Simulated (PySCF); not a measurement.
# methyl benzoate (C₈H₈O₂): geometry, NMR shifts and electronic excitations

Aim: predict the NMR shifts and electronic excitations of methyl benzoate (C₈H₈O₂) (`COC(=O)c1ccccc1`).

The runs use PySCF 2.14.0, with density-fitted response routines of our own; the level of theory stands in each step. All values are computed, except where a source is named. Atoms are numbered from 0 throughout.

## (1) The starting structure

18 atoms, charge 0, multiplicity 1; geometry from: GFN2-xTB.

Bonds of the start (Å): C0–O1 1.42, O1–C2 1.34, C2–O3 1.21, C2–C4 1.48, C4–C5 1.39, C5–C6 1.38, C6–C7 1.39, C7–C8 1.39, C8–C9 1.38, C9–C4 1.39, C0–H10 1.09, C0–H11 1.09, C0–H12 1.09, C5–H13 1.08, C6–H14 1.08, C7–H15 1.08, C8–H16 1.08, C9–H17 1.08.

## (2) Geometry optimisation at PBE0-D3(BJ)/def2-SVP

Job settings and geometry (Å):

```
{"job": {"xc": "PBE0", "basis": "def2-SVP", "d3": "d3bj", "grid": 1, "kind": "geom"}, "charge": 0, "multiplicity": 1}
C      3.300977    -0.350487    -0.892084
O      1.888773    -0.444482    -0.797652
C      1.311632     0.326582     0.138609
O      1.939623     1.060988     0.861987
C     -0.161916     0.170459     0.176549
C     -0.880033     0.917617     1.107467
C     -2.255188     0.802891     1.176077
C     -2.920547    -0.057576     0.317003
C     -2.210053    -0.803424    -0.610635
C     -0.833927    -0.693204    -0.684429
H      3.599339     0.672661    -1.130245
H      3.765582    -0.639264     0.053082
H      3.598247    -1.029949    -1.686721
H     -0.338462     1.580338     1.765180
H     -2.810620     1.382823     1.898169
H     -3.995620    -0.147573     0.370344
H     -2.733398    -1.472634    -1.277805
H     -0.273171    -1.269449    -1.403220
```

**Question.** This job is followed by: GIAO PBE0/pcSseg-1 NMR shielding, non-relativistic, gas phase; TDDFT PBE0/def2-SVPD, vertical, gas phase, core orbitals frozen in the response; GIAO wB97X-D/pcSseg-1 NMR shielding, non-relativistic, gas phase. What will the session give for the following? rotational constants (main isotopes); 13C shifts against TMS (PBE0/pcSseg-1, means over atoms taken as alike); 1H shifts against TMS (PBE0/pcSseg-1, means over atoms taken as alike); 17O shifts against H2O (PBE0/pcSseg-1); lowest singlet (PBE0/def2-SVPD); brightest single state of those computed; lowest triplet; vertical electron affinity (ΔSCF); range of the shift of O1.

**Answer**, as computed:

```
                                                               quantity                                                                                        value
                                   rotational constants (main isotopes)                                                                         3.54, 0.85, 0.69 GHz
13C shifts against TMS (PBE0/pcSseg-1, means over atoms taken as alike)                                                  170.0, 138.7, 136.4, 133.8, 133.4, 52.2 ppm
 1H shifts against TMS (PBE0/pcSseg-1, means over atoms taken as alike)                                                                   8.34, 7.62, 7.55, 3.86 ppm
                                 17O shifts against H2O (PBE0/pcSseg-1)                                                                             412.5, 175.8 ppm
                               measured, and computed on the same scale  H13 δ 8.03, 8.34; H14 δ 7.42, 7.55; H15 δ 7.53, 7.62; H10 δ 3.90, 3.86; C0 δ 51.8, 52.2 ppm
                                        lowest singlet (PBE0/def2-SVPD)                                                                  5.02 eV (247 nm), f = 0.000
                               brightest single state of those computed                                                                  state 7, 6.79 eV, f = 0.571
                                                         lowest triplet                                                                                      3.79 eV
                                      vertical electron affinity (ΔSCF)                                             -0.22 eV (unbound: the value hangs on the basis)
                                               range of the shift of O1                                                                           170.3 to 175.8 ppm
```

Relaxing lowered the energy by 0.031 eV in 8 steps; the close pair that moved most is C7–H15, from 1.080 to 1.093 Å. At PBE0/pcSseg-1: Shielding is most anisotropic at O3 (span 680 ppm, paramagnetic term -482 ppm). Against the measured 1H shifts the unscaled results are off by 0.14 ppm on average (signed mean +0.12, 4 signals). The one measured 13C shift is missed by +0.4 ppm (computed less measured, unscaled). Vibration, temperature and solvent are missing from the calculation, and it holds one conformer, so part of the miss against the measured shifts is not the functional's. The lowest singlet, at 5.02 eV, is HOMO−2→LUMO 0.95 and is dark; of the 10 states computed, the strongest absorption comes from state 7 at 6.79 eV. The lowest triplet lies 1.23 eV below the lowest singlet (triplets in Tamm-Dancoff, singlets in full TDDFT). The dipole moment, 2.02 D, compares with 2.53 D measured (one conformer here). In ppm, O1 moves most: its shift spreads over 5.5 ppm, from 170.3 (wB97X-D/pcSseg-1) to 175.8 (PBE0/pcSseg-1).

**Sources of the measured values.**

The use of chemical shift calculations in the conformational analysis of substituted benzenes, New J. Chem. 2019 (ESI) reports, for a solution: 1H shift of H13, H17 against TMS 8.033 ppm; 1H shift of H14, H16 against TMS 7.415 ppm; 1H shift of H15 against TMS 7.534 ppm; 1H shift of H10, H11, H12 against TMS 3.898 ppm.

Pretsch, Buehlmann, Badertscher, Structure Determination of Organic Compounds, 4th ed. (2009) reports, for a solution: 13C shift of C0 against TMS 51.8 ppm.

From Muller, Mokrushina, Arlt, J. Chem. Eng. Data 57 (2012) 1231, supporting information: dipole moment (phase not stated) 2.53 D.

Wall-clock times with 18 atoms in the input: PBE0/pcSseg-1 NMR shielding, 58 s; wB97X-D/pcSseg-1 NMR shielding, 73 s; PBE0-D3(BJ)/def2-SVP geometry optimisation, 3.7 min; TDDFT PBE0/def2-SVPD, 15 min. They ran on one thread (processor not recorded). Each time covers all that its run computed.
